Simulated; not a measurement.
# Ta3Au: a trial structure relaxed

Aim: relax Ta3Au from this start, anti-BiF3 (D0_3) type (Fm-3m, No. 225), and see where it ends.


Program: an electronic-structure code. Level of theory: DFT PBE, scalar-relativistic, plane waves, PAW. These are calculated values, not measurements.

1 further run of the same task is left out (it didn't finish).

### Step 1. Starting point

It takes space group Fm-3m (No. 225, cubic). The conventional cell has a = 6.727 Å, b = 6.727 Å, c = 6.727 Å, α = 90.00°, β = 90.00°, γ = 90.00°. Around Ta (site symmetry m-3m) lie 8 Ta at 2.91 Å. Ta (site symmetry -43m) has 4 Ta at 2.91 Å and 4 Au at 2.91 Å as nearest neighbours. Au (site symmetry m-3m) is surrounded by 8 Ta at 2.91 Å.

As a file:

```cif
data_structure
_symmetry_space_group_name_H-M 'P 1'
_symmetry_Int_Tables_number 1
_cell_length_a 4.7565
_cell_length_b 4.7565
_cell_length_c 4.7565
_cell_angle_alpha 60.000
_cell_angle_beta 60.000
_cell_angle_gamma 60.000
_cell_volume 76.09
loop_
_atom_site_label
_atom_site_type_symbol
_atom_site_fract_x
_atom_site_fract_y
_atom_site_fract_z
_atom_site_occupancy
Ta1 Ta 0.50000 0.50000 0.50000 1
Ta2 Ta 0.25000 0.25000 0.25000 1
Ta3 Ta 0.75000 0.75000 0.75000 1
Au1 Au 0.00000 0.00000 0.00000 1
```

This is candidate A: anti-BiF3 (D0_3) type (Fm-3m, No. 225).

### Step 2. A first look at the start (candidate A)

The input, input.yaml:

```yaml
crystal:
  lattice:
    - [0.0, 3.3633193309, 3.3633193309]
    - [3.3633193309, 0.0, 3.3633193309]
    - [3.3633193309, 3.3633193309, 0.0]
  atoms:
    - { symbol: Ta, position: [0.5, 0.5, 0.5] }
    - { symbol: Ta, position: [0.25, 0.25, 0.25] }
    - { symbol: Ta, position: [0.75, 0.75, 0.75] }
    - { symbol: Au, position: [0.0, 0.0, 0.0] }
basis:
  ecutwfc: 420
kpoints:
  mp_grid: { grid: [6, 6, 6] }
hamiltonian:
  xc: pbe
scf:
  occupations: { method: gaussian, width: 0.1 }
  lower_state_search: "off"
output:
  forces: true
  stress: true
  eigenvalues: true
```

Command:

```sh
> dft run input.yaml --threads 1 --pin off --max-ram 2560MiB --backend cpu --events-out ev --progress --plain --runs-dir out
```

Log (excerpt; [...] marks lines left out):

```text
[...]
SCF converged after 6 iterations
Free energy (F): -42945.579752 eV
[...]
E sigma→0 (E₀):  -42945.567339 eV
Entropy (-TS):   -0.024825 eV (-6.206 meV/atom)
Fermi energy:    18.145582 eV
[...]
--- Forces (eV/Å), atoms counted from 1 ---
  atom   1  Ta     0.00000000    -0.00000000    -0.00000000
  atom   2  Ta     0.00000000     0.00000000     0.00000000
  atom   3  Ta    -0.00000000     0.00000000    -0.00000000
  atom   4  Au    -0.00000000     0.00000000    -0.00000000
[...]
--- Stress (GPa, compression-positive) ---
       -9.837857      -0.000000      -0.000000
        0.000000      -9.837857       0.000000
        0.000000      -0.000000      -9.837857
  P = ⅓ Tr σ = -9.8379 GPa (-98.379 kbar)
--- Band table (eV; the first three rows and the last of 16) ---
[...]
```

Run time: 2.3 s. Hardware: 1 thread of Arm Neoverse V1, shared host; peak memory 0.34 GiB.

The probe gives pressure -9.8 GPa, largest force 0.00 eV/Å, gap on this mesh none (metal). With stress or forces this large, a rough relaxation on a coarse mesh goes ahead of the careful one.

### Step 3. Rough relaxation on the coarse mesh (candidate A)

Changes to input.yaml since step 2:

```diff
@@ -13,3 +13,3 @@
 kpoints:
-  mp_grid: { grid: [6, 6, 6] }
+  mp_grid: { grid: [4, 4, 4] }
 hamiltonian:
@@ -23 +23,6 @@
   eigenvalues: true
+relax:
+  adjacent_minimum: "off"
+  f_tol: 0.04
+  max_steps: 70
+  cell: { stress_tol: 0.4 }
```

Command:

```sh
> dft run input.yaml --threads 1 --pin off --max-ram 2560MiB --backend cpu --events-out ev --progress --plain --runs-dir out
```

Log:

```text
Warning: RAYON_NUM_THREADS=1 ignored (pool sized by the plan → 1); use --threads N
Engine: dft, aarch64-unknown-linux-gnu
Pseudopotentials: kind: paw
Pseudopotential: Ta, paw, valence charge 13, recommended cutoff 420 eV (normal), Ta.paw
Pseudopotential: Au, paw, valence charge 19, recommended cutoff 420 eV (normal), Au.paw
Functional definition: PBE
  parameter kappa = 0.804
  parameter beta = 0.06672455060314922
  exchange = pbe_x(kappa = kappa, mu = beta*pi^2/3)
  correlation = pbe_c(beta = beta)
Crystal: 4 atoms, lattice volume = 76.091 Å³
Basis set: ecut = 420 eV, 1459 PW (Γ), exchange–correlation on 64×64×64 points (8 copies of the dense FFT grid, shifted against one another)
Bands: 35, of which v1, the nominal top of the filled ones, is band 29 counted from 1 (28 counted from 0)
Symmetry: 48 space group operations
Space group: Fm-3m (ITA 225), of the structure as read, at distance tolerance 4.2e-5 Å
k-points: 8 of 64
Non-local potential: Ta, projectors of the file, l = 0: 3, l = 1: 2, l = 2: 2, l = 3: 1
Non-local potential: Au, projectors of the file, l = 0: 3, l = 1: 2, l = 2: 2, l = 3: 1
PAW form: soft (Blöchl's): semilocal exchange-correlation on the pseudo side does not see the compensation charge
PAW one-centre angular grid: Ta, 590 points (default); XC on 64 Gauss nodes
PAW one-centre angular grid: Au, 590 points (default); XC on 64 Gauss nodes
Initial density: superposition of atomic densities (neutral atoms: chi_scale 0, normalization atom), corrected by the library's trained network
Initial wavefunctions: pseudopotential atomic-orbital guess
Functional: x = pbe(κ = 0.804, μ = 0.2195149727645171), c = pbe(β = 0.06672455060314922)
SCF iter   1: F=—  HF=-42945.519017 eV  |F-HF|=—  |Δ(HF+E_count)|=         —  Δρ=5.76e-3  dr2=2.75e-2  ethr=1.77e-3  ⟨swp⟩=4.9  Hψ=946  notcnv=0
preconditioner: auto → Kerker (q_TF=auto, 2.608 Å⁻¹)  [metal: Δε(μ)=0.044 eV  Ē_g=5.317 eV  σ=0.100 eV  W_gap=0.23  n_scr=14 (ndim 8)  ℏωp=21.7 eV  f_vac=0.000  D(μ)=5.75/eV (n_scr^D=58)]
SCF iter   2: F=—  HF=-42945.518726 eV  |F-HF|=—  |Δ(HF+E_count)|=   2.91e-4  Δρ=3.25e-3  dr2=8.03e-3  ethr=4.74e-5  ⟨swp⟩=1.9  Hψ=382  notcnv=0
SCF iter   3: F=—  HF=-42945.517858 eV  |F-HF|=—  |Δ(HF+E_count)|=   8.67e-4  Δρ=4.11e-4  dr2=1.72e-4  ethr=1.38e-5  ⟨swp⟩=2.0  Hψ=339  notcnv=0
SCF iter   4: F=—  HF=-42945.517839 eV  |F-HF|=—  |Δ(HF+E_count)|=   1.94e-5  Δρ=1.05e-4  dr2=8.55e-6  ethr=2.96e-7  ⟨swp⟩=2.0  Hψ=358  notcnv=0
SCF iter   5: F=—  HF=-42945.517818 eV  |F-HF|=—  |Δ(HF+E_count)|=   2.14e-5  Δρ=2.09e-5  dr2=2.64e-7  ethr=1.47e-8  ⟨swp⟩=2.0  Hψ=356  notcnv=0
SCF iter   6: F=-42945.517818 eV  HF=-42945.517818 eV  |F-HF|=5.97e-10  |Δ(HF+E_count)|=   3.58e-8  Δρ=3.70e-6  dr2=6.04e-9  ethr=1.72e-10  ⟨swp⟩=8.4  Hψ=1131  notcnv=0
SCF 1 converged in 6 iterations: F = -42945.517818 eV  dr2 = 6.04e-9
relax step   1: F+E_penalty+E_count = -42945.51781755 eV  Δ(F+E_penalty+E_count) = +0.000e0 eV  max|allowed force component| = 8.095e-18 eV/Å  Δτ_max = 0.0000 Å  P = -9.352 GPa  Ω = 76.091 Å³  (6 SCF iters, dr2 threshold 1.00e-7 eV, accepted)
Crystal: 4 atoms, lattice volume = 65.497 Å³
Basis set: ecut = 420 eV, 1243 PW (Γ), exchange–correlation on 64×64×64 points (8 copies of the dense FFT grid, shifted against one another)
Initial density: handed on by an earlier stage of this run
Initial wavefunctions: those handed on with the density
SCF iter   1: F=—  HF=-42945.675599 eV  |F-HF|=—  |Δ(HF+E_count)|=         —  Δρ=4.14e-2  dr2=2.49e0  ethr=3.10e-3  ⟨swp⟩=6.2  Hψ=1078  notcnv=0
preconditioner: auto → none  [insulator: Δε(μ)=0.214 eV  Ē_g=5.690 eV  σ=0.100 eV  W_gap=0.56  n_scr=14 (ndim 8)  ℏωp=23.4 eV  f_vac=0.000  D(μ)=6.53/eV (n_scr^D=64)  ε∞_Penn≈17.9]
SCF iter   2: F=—  HF=-42945.253264 eV  |F-HF|=—  |Δ(HF+E_count)|=   4.22e-1  Δρ=1.29e-2  dr2=2.31e-1  ethr=3.10e-3  ⟨swp⟩=2.1  Hψ=390  notcnv=0  defer=4
SCF iter   3: F=—  HF=-42945.201040 eV  |F-HF|=—  |Δ(HF+E_count)|=   5.22e-2  Δρ=2.82e-3  dr2=8.30e-3  ethr=3.98e-4  ⟨swp⟩=2.0  Hψ=390  notcnv=0  defer=7
SCF iter   4: F=—  HF=-42945.199233 eV  |F-HF|=—  |Δ(HF+E_count)|=   1.81e-3  Δρ=3.93e-4  dr2=8.40e-5  ethr=1.43e-5  ⟨swp⟩=2.1  Hψ=417  notcnv=0  defer=7
SCF iter   5: F=—  HF=-42945.199246 eV  |F-HF|=—  |Δ(HF+E_count)|=   1.27e-5  Δρ=9.89e-5  dr2=6.01e-6  ethr=1.45e-7  ⟨swp⟩=2.0  Hψ=491  notcnv=0  defer=7
SCF iter   6: F=-42945.199246 eV  HF=-42945.199246 eV  |F-HF|=4.79e-8  |Δ(HF+E_count)|=   4.84e-7  Δρ=2.19e-5  dr2=1.74e-7  ethr=6.90e-10  ⟨swp⟩=9.9  Hψ=1278  notcnv=0
SCF 2 converged in 6 iterations: F = -42945.199246 eV  dr2 = 1.74e-7
relax step   2: F+E_penalty+E_count = -42945.19924562 eV  Δ(F+E_penalty+E_count) = +3.186e-1 eV  max|allowed force component| = 1.156e-16 eV/Å  Δτ_max = 0.0000 Å  P = +23.351 GPa  Ω = 65.497 Å³  energy of the carried Pulay correction = +3.714e-3 eV  (6 SCF iters, dr2 threshold 4.00e-7 eV, rejected (line search))
Crystal: 4 atoms, lattice volume = 72.728 Å³
Basis set: ecut = 420 eV, 1411 PW (Γ), exchange–correlation on 64×64×64 points (8 copies of the dense FFT grid, shifted against one another)
iter 1 solved again at ethr=2.20e-3 eV; its pass at ethr=3.10e-3 eV (dr2=1.28e0 eV) is discarded
SCF iter   1: F=—  HF=-42945.914233 eV  |F-HF|=—  |Δ(HF+E_count)|=         —  Δρ=2.65e-2  dr2=1.27e0  ethr=2.20e-3  ⟨swp⟩=1.0  Hψ=1389  notcnv=0
preconditioner: auto → Kerker (q_TF=auto, 2.627 Å⁻¹)  [metal: Δε(μ)=0.083 eV  Ē_g=5.886 eV  σ=0.100 eV  W_gap=0.44  n_scr=14 (ndim 8)  ℏωp=22.2 eV  f_vac=0.000  D(μ)=5.77/eV (n_scr^D=58)]
SCF iter   2: F=—  HF=-42945.715115 eV  |F-HF|=—  |Δ(HF+E_count)|=   1.99e-1  Δρ=1.28e-2  dr2=3.30e-1  ethr=2.19e-3  ⟨swp⟩=2.0  Hψ=323  notcnv=0
SCF iter   3: F=—  HF=-42945.639300 eV  |F-HF|=—  |Δ(HF+E_count)|=   7.58e-2  Δρ=2.67e-3  dr2=8.91e-3  ethr=5.70e-4  ⟨swp⟩=2.1  Hψ=394  notcnv=0  defer=6
SCF iter   4: F=—  HF=-42945.637281 eV  |F-HF|=—  |Δ(HF+E_count)|=   2.02e-3  Δρ=5.28e-4  dr2=1.35e-4  ethr=1.54e-5  ⟨swp⟩=2.0  Hψ=498  notcnv=0  defer=6
SCF iter   5: F=—  HF=-42945.637270 eV  |F-HF|=—  |Δ(HF+E_count)|=   1.14e-5  Δρ=1.22e-4  dr2=1.47e-5  ethr=2.33e-7  ⟨swp⟩=2.0  Hψ=478  notcnv=0  defer=6
SCF iter   6: F=—  HF=-42945.637253 eV  |F-HF|=—  |Δ(HF+E_count)|=   1.68e-5  Δρ=2.11e-5  dr2=3.38e-7  ethr=2.54e-8  ⟨swp⟩=2.0  Hψ=364  notcnv=0  defer=6
SCF iter   7: F=—  HF=-42945.637263 eV  |F-HF|=—  |Δ(HF+E_count)|=   1.03e-5  Δρ=5.54e-6  dr2=2.79e-8  ethr=5.83e-10  ⟨swp⟩=2.0  Hψ=343  notcnv=0  defer=6
SCF iter   8: F=-42945.637263 eV  HF=-42945.637263 eV  |F-HF|=8.00e-11  |Δ(HF+E_count)|=   2.94e-9  Δρ=8.23e-7  dr2=3.73e-10  ethr=4.41e-12  ⟨swp⟩=9.6  Hψ=1107  notcnv=0
SCF 3 converged in 8 iterations: F = -42945.637263 eV  dr2 = 3.73e-10
relax step   3: F+E_penalty+E_count = -42945.63726296 eV  Δ(F+E_penalty+E_count) = -1.194e-1 eV  max|allowed force component| = 1.076e-16 eV/Å  Δτ_max = 0.0000 Å  P = -1.598 GPa  Ω = 72.728 Å³  energy of the carried Pulay correction = +1.122e-3 eV  (8 SCF iters, accepted)
Crystal: 4 atoms, lattice volume = 72.071 Å³
iter 1 solved again at ethr=1.48e-5 eV; its pass at ethr=3.10e-3 eV (dr2=8.56e-3 eV) is discarded
SCF iter   1: F=—  HF=-42945.642364 eV  |F-HF|=—  |Δ(HF+E_count)|=         —  Δρ=2.31e-3  dr2=9.24e-3  ethr=1.48e-5  ⟨swp⟩=2.2  Hψ=1214  notcnv=0
preconditioner: auto → Kerker (q_TF=auto, 2.631 Å⁻¹)  [metal: Δε(μ)=0.028 eV  Ē_g=5.542 eV  σ=0.100 eV  W_gap=0.16  n_scr=14 (ndim 8)  ℏωp=22.3 eV  f_vac=0.000  D(μ)=6.19/eV (n_scr^D=64)]
SCF iter   2: F=—  HF=-42945.641039 eV  |F-HF|=—  |Δ(HF+E_count)|=   1.32e-3  Δρ=1.12e-3  dr2=2.42e-3  ethr=1.48e-5  ⟨swp⟩=1.2  Hψ=283  notcnv=0
SCF iter   3: F=—  HF=-42945.640501 eV  |F-HF|=—  |Δ(HF+E_count)|=   5.39e-4  Δρ=2.42e-4  dr2=9.61e-5  ethr=4.17e-6  ⟨swp⟩=2.0  Hψ=363  notcnv=0
SCF iter   4: F=—  HF=-42945.640472 eV  |F-HF|=—  |Δ(HF+E_count)|=   2.84e-5  Δρ=4.93e-5  dr2=1.37e-6  ethr=1.66e-7  ⟨swp⟩=2.0  Hψ=372  notcnv=0
iter 5 did not close the SCF: its close was put off for the readings that it lacked (scf_convergence_deferred on its scf_iter line)
SCF iter   5: F=-42945.640472 eV  HF=-42945.640472 eV  |F-HF|=8.23e-8  |Δ(HF+E_count)|=   1.26e-7  Δρ=9.99e-6  dr2=1.13e-7  ethr=2.36e-9  ⟨swp⟩=2.0  Hψ=512  notcnv=0
SCF iter   6: F=-42945.640472 eV  HF=-42945.640472 eV  |F-HF|=2.47e-10  |Δ(HF+E_count)|=   1.63e-8  Δρ=1.20e-6  dr2=8.79e-10  ethr=1.95e-10  ⟨swp⟩=2.5  Hψ=966  notcnv=0
SCF 4 converged in 6 iterations: F = -42945.640472 eV  dr2 = 8.79e-10
relax step   4: F+E_penalty+E_count = -42945.64047228 eV  Δ(F+E_penalty+E_count) = -3.209e-3 eV  max|allowed force component| = 4.857e-17 eV/Å  Δτ_max = 0.0000 Å  P = +0.155 GPa  Ω = 72.071 Å³  energy of the carried Pulay correction = +1.347e-3 eV  (6 SCF iters, dr2 threshold 4.00e-7 eV, accepted)
Initial wavefunctions: pseudopotential atomic-orbital guess (no wavefunctions were taken with the density)
iter 1 solved again at ethr=3.57e-8 eV; its pass at ethr=3.10e-3 eV (dr2=2.07e-5 eV) is discarded
SCF iter   1: F=—  HF=-42945.639338 eV  |F-HF|=—  |Δ(HF+E_count)|=         —  Δρ=9.92e-5  dr2=9.67e-7  ethr=3.57e-8  ⟨swp⟩=4.0  Hψ=1741  notcnv=0
preconditioner: auto → Kerker (q_TF=auto, 2.631 Å⁻¹)  [metal: Δε(μ)=0.017 eV  Ē_g=5.570 eV  σ=0.100 eV  W_gap=0.10  n_scr=14 (ndim 8)  ℏωp=22.3 eV  f_vac=0.000  D(μ)=6.23/eV (n_scr^D=64)]
SCF iter   2: F=—  HF=-42945.639342 eV  |F-HF|=—  |Δ(HF+E_count)|=   4.28e-6  Δρ=5.18e-5  dr2=2.58e-7  ethr=1.67e-9  ⟨swp⟩=2.1  Hψ=419  notcnv=0
SCF iter   3: F=—  HF=-42945.639342 eV  |F-HF|=—  |Δ(HF+E_count)|=   2.53e-7  Δρ=4.37e-6  dr2=3.73e-9  ethr=4.44e-10  ⟨swp⟩=2.0  Hψ=460  notcnv=0
iter 4 did not close the SCF: its close was put off for the readings that it lacked (scf_convergence_deferred on its scf_iter line)
SCF iter   4: F=-42945.639342 eV  HF=-42945.639342 eV  |F-HF|=5.09e-11  |Δ(HF+E_count)|=   2.67e-9  Δρ=6.44e-7  dr2=2.29e-10  ethr=6.44e-12  ⟨swp⟩=2.0  Hψ=479  notcnv=0
iter 5 did not close the SCF: its close was put off for the readings that it lacked (scf_convergence_deferred on its scf_iter line)
SCF iter   5: F=-42945.639342 eV  HF=-42945.639342 eV  |F-HF|=2.18e-11  |Δ(HF+E_count)|=  7.28e-12  Δρ=9.93e-8  dr2=1.22e-11  ethr=1.00e-12  ⟨swp⟩=1.0  Hψ=280  notcnv=0
SCF iter   6: F=-42945.639342 eV  HF=-42945.639342 eV  |F-HF|=7.28e-12  |Δ(HF+E_count)|=    0.00e0  Δρ=3.29e-8  dr2=1.08e-12  ethr=1.00e-12  ⟨swp⟩=2.1  Hψ=712  notcnv=0
SCF 5 converged in 6 iterations: F = -42945.639342 eV  dr2 = 1.08e-12
relax step   5: F+E_penalty+E_count = -42945.63934217 eV  Δ(F+E_penalty+E_count) = +1.130e-3 eV  max|allowed force component| = 5.320e-17 eV/Å  Δτ_max = 0.0000 Å  P = +0.141 GPa  Ω = 72.071 Å³  stress off target by 1.41e-1 GPa  SCF on the basis re-selected at this cell (its energy is not comparable with the rows above)  (6 SCF iters)
basis re-selected at this cell: Δ(F+E_penalty+E_count) = +1.130e-3 eV, ΔP = -0.014 GPa vs the last step (what re-selecting the basis moved, of the pressure what is left beyond the Pulay correction that the steps carried, after the strain that the cell walked since its last selection, with what the two solves' SCF thresholds leave and, on support functions, any second-order correction that the steps lacked; it is no measure of the basis error at this ecutwfc). This SCF's stress stands 1.41e-1 GPa from its target on what of the cell is left free (relax.cell.stress_tol is 4.00e-1 GPa) and its largest allowed force component is 5.32e-17 eV/Å (relax.f_tol is 4.00e-2 eV/Å): within both
SCF converged after 6 iterations
Free energy (F): -42945.639342 eV
Harris-Foulkes:  -42945.639342 eV  (|F-HF|=7.28e-12)
Internal energy: -42945.608194 eV  (E = F + TS)
E sigma→0 (E₀):  -42945.623768 eV
Entropy (-TS):   -0.031148 eV (-7.787 meV/atom)
Fermi energy:    19.310985 eV
--- Per-component energies (eV) ---
  E_band       = -552.568166
  E_kinetic    = 1699.049348
  E_local      = -3621.389307  (includes V_loc(G=0)·N_el)
  E_nonlocal   = 114.079511
  E_hartree    = 1419.808553
  E_xc         = -883.676339
  E_vxc        = -887.880150  (∫ρ·V_xc dr)
  E_paw        = -34893.590484  (= ΣΔE_a)
  E_vpaw       = -696.046586  (= ΣTr[D̂ρ^β])
  E_aug_tail   = 0.001869  (compensation charges beyond the density's cutoff)
  E_ewald      = -6779.891345
  E_smearing   = -0.031148  (= −TS)
  E_closure    = -0.000000  (closes the sum)
  Σ components = -42945.639342   (vs F -42945.639342, Δ=0.00e0)
--- Forces (eV/Å), atoms counted from 1 ---
  atom   1  Ta    -0.00000000     0.00000000    -0.00000000
  atom   2  Ta     0.00000000     0.00000000    -0.00000000
  atom   3  Ta    -0.00000000    -0.00000000     0.00000000
  atom   4  Au     0.00000000    -0.00000000     0.00000000
  max |Σ_I F_I| component: 3.70e-17 eV/Å
--- Stress (GPa, compression-positive) ---
        0.141103       0.000000       0.000000
        0.000000       0.141103       0.000000
        0.000000       0.000000       0.141103
  P = ⅓ Tr σ = 0.1411 GPa (1.411 kbar)
--- Band table (eV; the first three rows and the last of 8) ---
  k-point 0: bands = ["-87.1957", "-48.5843", "-48.5568", "-47.6217", "-38.5870", "-38.5870", "-38.5870", "-15.1622", "-15.1622", "-15.1622", "-15.0849", "-15.0849", "-15.0849", "-14.1258", "-14.1258", "-14.1258", "10.3790", "13.3502", "13.3502", "13.9718", "13.9718", "13.9718", "17.0557", "17.0557", "17.0557", "18.2011", "18.2011", "18.8893", "18.8893", "18.8893", "23.0385", "23.4559", "23.4559", "23.5225", "23.5225"]
  k-point 1: bands = ["-87.1957", "-48.5792", "-48.5601", "-47.6238", "-38.5870", "-38.5870", "-38.5868", "-15.2040", "-15.1823", "-15.1823", "-15.0795", "-15.0795", "-15.0315", "-14.1432", "-14.1098", "-14.1098", "11.2877", "13.6784", "13.6784", "13.7474", "13.9533", "13.9533", "16.0454", "16.8445", "16.8445", "18.2591", "18.2591", "18.6771", "19.1041", "19.1041", "20.7218", "21.9983", "21.9983", "23.2101", "23.2101"]
  k-point 2: bands = ["-87.1957", "-48.5695", "-48.5681", "-47.6259", "-38.5871", "-38.5871", "-38.5865", "-15.1992", "-15.1992", "-15.1597", "-15.0799", "-15.0773", "-15.0773", "-14.1444", "-14.0939", "-14.0939", "12.9378", "13.9196", "13.9196", "14.0147", "14.0414", "14.0722", "14.0722", "16.8146", "16.8146", "17.4468", "17.8686", "17.8686", "19.7345", "19.7345", "20.8808", "20.9279", "20.9279", "22.9805", "22.9805"]
  k-point 7: bands = ["-87.1957", "-48.5682", "-48.5682", "-47.6274", "-38.5872", "-38.5867", "-38.5867", "-15.3380", "-15.1869", "-15.1654", "-15.1654", "-14.9689", "-14.9678", "-14.1314", "-14.1314", "-14.0651", "13.3619", "13.3619", "13.4492", "13.5727", "14.0064", "14.3296", "15.9718", "15.9718", "17.3182", "18.2400", "18.2400", "18.2530", "18.3603", "20.0034", "20.0034", "20.6459", "22.1662", "22.4477", "22.6680"]
--- Relaxed structure (4 steps of the walk, 3 accepted, 1 SCFs on fresh bases) ---
  F+E_penalty+E_count = -42945.63934217 eV   max|allowed force component| = 5.320e-17 eV/Å   (the final SCF, on the basis selected at the relaxed cell)
  cell:  # Å, volume = 72.0715 Å³
    - [-6.369215041119487e-35, 3.3030191333697245, 3.3030191333697245]
    - [3.3030191333697245, -6.36921504111948e-36, 3.3030191333697245]
    - [3.3030191333697245, 3.3030191333697245, 1.5286116098686774e-34]
  atoms:
    - { symbol: Ta, position: [0.5000000000000001, 0.5000000000000001, 0.5000000000000001] }
    - { symbol: Ta, position: [0.25000000000000006, 0.25000000000000006, 0.25000000000000006] }
    - { symbol: Ta, position: [0.7500000000000001, 0.7500000000000001, 0.7500000000000001] }
    - { symbol: Au, position: [-1.7608023374509498e-35, 1.8018108343930392e-35, -3.4787321553715355e-36] }
```

It took 7.9 s on 1 thread of Arm Neoverse V1, shared host; peak memory 0.33 GiB.

Relaxation path:

```csv
step,energy from step 1 (eV/cell),largest force component (eV/Å),pressure (GPa),volume (Å³)
1,0.0000,0.0000,-9.35,76.09
2,0.3186,0.0000,23.35,65.50
3,-0.1194,0.0000,-1.60,72.73
4,-0.1227,0.0000,0.15,72.07
5,-0.1215,0.0000,0.14,72.07
```

Step 1 is the start. Step 5 repeats the geometry before it on a plane-wave basis chosen anew for that cell, so its energy need not be comparable with the rows above. Step 2 was tried and not accepted.

Lengths and angles in the start's conventional setting:

|  | before | after | change |
| --- | --- | --- | --- |
| a (Å) | 6.727 | 6.606 | -1.8 % |
| b (Å) | 6.727 | 6.606 | -1.8 % |
| c (Å) | 6.727 | 6.606 | -1.8 % |
| volume (Å³/atom) | 19.02 | 18.02 | -5.3 % |
| shortest distance (Å) | 2.913 | 2.860 | -1.8 % |
| space group (0.01 Å) | Fm-3m | Fm-3m | same |

Forces and stress were held to the start's 48 operations: a distortion of lower symmetry was not tested.

(Part 1 of 2 ends here.)
